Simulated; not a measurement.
**CH3GaOS: one molecule under many settings**

How do the results and run time of CH3GaOS respond when the settings are drawn wide?

Method: the settings change from run to run; program: unnamed code, Gaussian basis.

## 1. The geometry

The structure was relaxed beforehand with PBE0-D4 in a triple-zeta def2 set.

SMILES `O=C[S][GaH2]`, 7 atoms, charge 0, spin multiplicity 1.

Atoms are counted from 1 here; the program's logs count them from 0.

Bond lengths: O1–C2 1.191 Å, C2–S3 1.790 Å, C2–H5 1.106 Å, S3–Ga4 2.210 Å, Ga4–H6 1.561 Å, Ga4–H7 1.554 Å. Angles: O1–C2–S3 122.8°, O1–C2–H5 123.2°, S3–C2–H5 114.0°, C2–S3–Ga4 100.0°, S3–Ga4–H6 115.3°, S3–Ga4–H7 116.2°, H6–Ga4–H7 128.5°.

## 2. CAM-B3LYP/def2-SVPD

This run has unrestricted orbitals, a point charge of 1.00 e beside it, D3(BJ) dispersion.

File in.yaml:

```yaml
crystal:
  periodic: [false, false, false]
  atoms:
    - {symbol: O, position_ang: [-0.759748, 2.618327, 0.001225]}
    - {symbol: C, position_ang: [-0.535406, 1.450261, 0.057586]}
    - {symbol: S, position_ang: [0.968255, 0.720383, -0.583008]}
    - {symbol: Ga, position_ang: [0.600169, -1.403845, -0.096345]}
    - {symbol: H, position_ang: [-1.233289, 0.719983, 0.508259]}
    - {symbol: H, position_ang: [-0.755796, -1.700085, 0.617760]}
    - {symbol: H, position_ang: [1.715805, -2.405034, -0.505467]}
basis:
  gaussian: {orbitals: def2-SVPD, point_charges: [{charge: 1.00, position_ang: [4.548, -0.412, 0.582]}]}
magnetization: {spin_polarized: true, initial_magnetization: 0}
hamiltonian: {xc: {name: CAM-B3LYP}, dispersion: d3bj}
output: {forces: true}
```

Run with:

```bash
dft run in.yaml --threads 2 --pin off --events-out ev --progress --plain --max-ram 4352MiB
```

Standard output:

```text
Functional definition: CAM-B3LYP
  name "CAM-B3LYP"
  cite "Yanai, Tew & Handy, Chem. Phys. Lett. 393, 51 (2004) doi:10.1016/j.cplett.2004.06.011"
  cite "Iikura, Tsuneda, Yanai & Hirao, J. Chem. Phys. 115, 3540 (2001) doi:10.1063/1.1383587"
  cite "Becke, Phys. Rev. A 38, 3098 (1988) doi:10.1103/PhysRevA.38.3098"
  cite "Lee, Yang & Parr, Phys. Rev. B 37, 785 (1988) doi:10.1103/PhysRevB.37.785"
  cite "Vosko, Wilk & Nusair, Can. J. Phys. 58, 1200 (1980) doi:10.1139/p80-159"
  parameter alpha = 0.19
  parameter beta = 0.46
  parameter omega = 0.33/bohr
  parameter ac = 0.81
  # Exact exchange under (alpha + beta erf(omega r))/r, Becke's under what is left of 1/r.
  exchange = (1 - alpha - beta)*b88_x + beta*b88_x_sr(omega) + alpha*exact_x + beta*exact_x_lr(omega)
  correlation = (1 - ac)*vwn5_c + ac*lyp_c
1273 factors; integrals over basis functions are off by at most 9.3e-4 eV
438 factors; integrals over basis functions are off by at most 2.9e-5 eV
mean field evaluation 1: about -66332.6733 eV, gradient 3.3e1 eV
mean field evaluation 2: about -66325.1634 eV, gradient 5.7e1 eV
mean field evaluation 4: about -66336.6179 eV, gradient 2.8e0 eV
mean field evaluation 8: about -66336.6687 eV, gradient 1.7e-1 eV
mean field evaluation 16: about -66336.6690 eV, gradient 1.1e-4 eV
mean field -66336.66902104 eV, -2437.8276219138 hartree, gradient 4.3e-5 eV, S^2 0.000000; 0 other end points of the search recorded, 0 dependent functions left out
the calculation of the forces begins
reference -66336.66915505 eV, -2437.8276268388 hartree; 32, 32 occupied and 100, 100 virtual orbitals, 1273 factors
Total energy: -66336.80039344 eV, -2437.8324497607 hartree
Atom 0 at    -0.759748     2.618327     0.001225 Å, force     0.222550    -0.369695    -0.062835 eV/Å
Atom 1 at    -0.535406     1.450261     0.057586 Å, force    -0.571222     0.753533     0.343615 eV/Å
Atom 2 at     0.968255     0.720383    -0.583008 Å, force     0.784533    -0.193453    -0.221528 eV/Å
Atom 3 at     0.600169    -1.403845    -0.096345 Å, force    -0.595697    -0.289528     0.033277 eV/Å
Atom 4 at    -1.233289     0.719983     0.508259 Å, force    -0.118372    -0.109063     0.013544 eV/Å
Atom 5 at    -0.755796    -1.700085     0.617760 Å, force     0.229887     0.016557    -0.094284 eV/Å
Atom 6 at     1.715805    -2.405034    -0.505467 Å, force     0.210569     0.095288     0.078310 eV/Å
Dipole moment:    -0.489692    -0.666247     0.055154 e Å
```

Wall time 8 s (2 threads of Arm Neoverse V1, shared host); peak memory 0.54 GiB.

Largest force 1.006 eV/Å, dipole 3.98 D, ⟨S²⟩ 0.000.

## 3. B2PLYP/def2-SVPD

This run has density fitting with cc-pVTZ-jkfit, a point charge of 2.00 e beside it.

in.yaml: that of step 2 with these lines changed.

```diff
@@ -11,5 +11,4 @@
 basis:
-  gaussian: {orbitals: def2-SVPD, point_charges: [{charge: 1.00, position_ang: [4.548, -0.412, 0.582]}]}
-magnetization: {spin_polarized: true, initial_magnetization: 0}
-hamiltonian: {xc: {name: CAM-B3LYP}, dispersion: d3bj}
+  gaussian: {orbitals: def2-SVPD, fitting: {mean_field: cc-pVTZ-jkfit}, point_charges: [{charge: 2.00, position_ang: [6.544, -0.250, -0.987]}]}
+hamiltonian: {xc: {name: B2PLYP}}
 output: {forces: true}
```

The command is unchanged.

Standard output:

```text
Functional definition: B2PLYP
  name "B2PLYP"
  cite "Grimme, J. Chem. Phys. 124, 034108 (2006) doi:10.1063/1.2148954"
  cite "Becke, Phys. Rev. A 38, 3098 (1988) doi:10.1103/PhysRevA.38.3098"
  cite "Lee, Yang & Parr, Phys. Rev. B 37, 785 (1988) doi:10.1103/PhysRevB.37.785"
  parameter a = 0.53
  parameter c = 0.27
  exchange = (1 - a)*b88_x + a*exact_x
  correlation = (1 - c)*lyp_c + c*(mp2_os + mp2_ss)
576 factors; integrals over basis functions are off by at most 2.3e-1 eV
mean field evaluation 1: about -66308.5224 eV, gradient 4.1e1 eV
mean field evaluation 2: about -66308.5238 eV, gradient 4.1e1 eV
mean field evaluation 4: about -66311.6712 eV, gradient 5.6e0 eV
mean field evaluation 8: about -66311.7500 eV, gradient 7.4e-2 eV
mean field evaluation 16: about -66311.7500 eV, gradient 2.5e-5 eV
mean field -66311.75002252 eV, -2436.9118656092 hartree, gradient 2.0e-6 eV, S^2 0.000000; 0 other end points of the search recorded, 0 dependent functions left out
16 core orbitals not correlated: weight in the atoms' cores, before any rotation towards them, 1.000 or more for the frozen orbitals, at most 0.000 for the correlated occupied ones
reference -66311.75019553 eV, -2436.9118719671 hartree; 16, 16 occupied and 100, 100 virtual orbitals, 576 factors
second order -23.24385974 eV of doubles, -0.00000000 eV of singles
the calculation of the forces begins
Total energy: -66318.02603766 eV, -2437.1425049115 hartree
Atom 0 at    -0.759748     2.618327     0.001225 Å, force     0.075692     0.433803    -0.088804 eV/Å
Atom 1 at    -0.535406     1.450261     0.057586 Å, force    -0.732907     0.171117     0.401450 eV/Å
Atom 2 at     0.968255     0.720383    -0.583008 Å, force     1.002128    -0.135808    -0.408538 eV/Å
Atom 3 at     0.600169    -1.403845    -0.096345 Å, force    -0.579952    -0.425399     0.195053 eV/Å
Atom 4 at    -1.233289     0.719983     0.508259 Å, force    -0.059084    -0.135534     0.014828 eV/Å
Atom 5 at    -0.755796    -1.700085     0.617760 Å, force     0.210527     0.000694    -0.089838 eV/Å
Atom 6 at     1.715805    -2.405034    -0.505467 Å, force     0.221142     0.037598    -0.018210 eV/Å
Dipole moment:    -0.515694    -0.641226     0.201880 e Å
```

Run time: 8.5 s. Hardware: 2 threads of Arm Neoverse V1, shared host.

Largest force 1.091 eV/Å, dipole 4.07 D.

## 4. HSE06/def2-SVPD

Options: atoms shaken by 0.15 Å, finite nuclei.

File in.yaml:

```yaml
crystal:
  periodic: [false, false, false]
  atoms:
    - {symbol: O, position_ang: [-1.117675, 2.599711, -0.220795]}
    - {symbol: C, position_ang: [-0.588964, 1.645332, 0.253100]}
    - {symbol: S, position_ang: [0.752568, 0.498670, -0.554536]}
    - {symbol: Ga, position_ang: [0.794182, -1.257056, -0.363553]}
    - {symbol: H, position_ang: [-1.177631, 0.511768, 0.510830]}
    - {symbol: H, position_ang: [-0.507396, -1.729629, 0.484248]}
    - {symbol: H, position_ang: [1.756771, -2.287846, -0.554180]}
basis:
  gaussian: {orbitals: def2-SVPD, nuclear_model: gaussian}
hamiltonian: {xc: {name: HSE06}}
```

Launched as before.

Standard output:

```text
Functional definition: HSE06
  name "HSE06"
  cite "Heyd, Scuseria & Ernzerhof, J. Chem. Phys. 118, 8207 (2003) doi:10.1063/1.1564060"
  cite "Krukau, Vydrov, Izmaylov & Scuseria, J. Chem. Phys. 125, 224106 (2006) doi:10.1063/1.2404663"
  cite "Heyd & Scuseria, J. Chem. Phys. 120, 7274 (2004) doi:10.1063/1.1668634"
  cite "Ernzerhof & Perdew, J. Chem. Phys. 109, 3313 (1998) doi:10.1063/1.476928"
  cite "Perdew, Burke & Ernzerhof, Phys. Rev. Lett. 77, 3865 (1996) doi:10.1103/PhysRevLett.77.3865"
  parent pbe
  parameter a = 0.25
  parameter omega = 0.11/bohr
  # The whole range is PBE's own exchange, as in plane waves. The composition of these papers is wPBEh.
  exchange = pbe_x - a*pbe_x_sr(omega) + a*exact_x_sr(omega)
  correlation = pbe_c
1271 factors; their error is unknown
141 factors; integrals over basis functions are off by at most 8.2e-7 eV
mean field evaluation 1: about -66310.7392 eV, gradient 4.5e1 eV
mean field evaluation 2: about -66295.6802 eV, gradient 9.9e1 eV
mean field evaluation 4: about -66314.2639 eV, gradient 4.7e0 eV
mean field evaluation 8: about -66314.3080 eV, gradient 2.0e-1 eV
mean field evaluation 16: about -66314.5933 eV, gradient 1.4e-4 eV
mean field -66314.59325634 eV, -2437.0163525246 hartree, gradient 4.9e-5 eV, S^2 0.000000; 0 other end points of the search recorded, 0 dependent functions left out
reference -66314.59331100 eV, -2437.0163545334 hartree; 32, 32 occupied and 100, 100 virtual orbitals, 1271 factors
Total energy: -66314.59331100 eV, -2437.0163545334 hartree
```

Wall time 3 s (2 threads of Arm Neoverse V1, shared host); peak memory 0.28 GiB.

## 5. HSE06/6-31G*

Options: atoms shaken by 0.08 Å, D3(BJ) with three-body dispersion, the search for lower states set to full.

File in.yaml:

```yaml
crystal:
  periodic: [false, false, false]
  atoms:
    - {symbol: O, position_ang: [-0.810934, 2.638651, -0.041424]}
    - {symbol: C, position_ang: [-0.574430, 1.356236, 0.024328]}
    - {symbol: S, position_ang: [1.014122, 0.845941, -0.494825]}
    - {symbol: Ga, position_ang: [0.650191, -1.362267, -0.052780]}
    - {symbol: H, position_ang: [-1.303847, 0.830255, 0.446026]}
    - {symbol: H, position_ang: [-0.868634, -1.694054, 0.546971]}
    - {symbol: H, position_ang: [1.668471, -2.467947, -0.640419]}
basis:
  gaussian: {orbitals: "6-31G*"}
hamiltonian: {xc: {name: HSE06}, dispersion: d3bjatm}
scf: {lower_state_search: full}
```

Launched as before.

Standard output:

```text
Functional definition: HSE06
  name "HSE06"
  cite "Heyd, Scuseria & Ernzerhof, J. Chem. Phys. 118, 8207 (2003) doi:10.1063/1.1564060"
  cite "Krukau, Vydrov, Izmaylov & Scuseria, J. Chem. Phys. 125, 224106 (2006) doi:10.1063/1.2404663"
  cite "Heyd & Scuseria, J. Chem. Phys. 120, 7274 (2004) doi:10.1063/1.1668634"
  cite "Ernzerhof & Perdew, J. Chem. Phys. 109, 3313 (1998) doi:10.1063/1.476928"
  cite "Perdew, Burke & Ernzerhof, Phys. Rev. Lett. 77, 3865 (1996) doi:10.1103/PhysRevLett.77.3865"
  parent pbe
  parameter a = 0.25
  parameter omega = 0.11/bohr
  # The whole range is PBE's own exchange, as in plane waves. The composition of these papers is wPBEh.
  exchange = pbe_x - a*pbe_x_sr(omega) + a*exact_x_sr(omega)
  correlation = pbe_c
845 factors; integrals over basis functions are off by at most 1.4e-3 eV
88 factors; integrals over basis functions are off by at most 3.3e-7 eV
mean field evaluation 1: about -66318.7199 eV, gradient 4.6e1 eV
mean field evaluation 2: about -66318.8445 eV, gradient 4.6e1 eV
mean field evaluation 4: about -66321.3364 eV, gradient 2.5e1 eV
mean field evaluation 8: about -66323.0108 eV, gradient 2.3e-1 eV
mean field evaluation 16: about -66323.0119 eV, gradient 7.8e-5 eV
mean field -66323.01192614 eV, -2437.3257329334 hartree, gradient 7.9e-5 eV, S^2 0.000000; 1 other end points of the search recorded, 0 dependent functions left out
reference -66323.01196809 eV, -2437.3257344750 hartree; 32, 32 occupied and 58, 58 virtual orbitals, 845 factors
Total energy: -66323.12157558 eV, -2437.3297624760 hartree
```

Wall time 2.7 s (2 threads of Arm Neoverse V1, shared host).

[end of part 1 of 2]
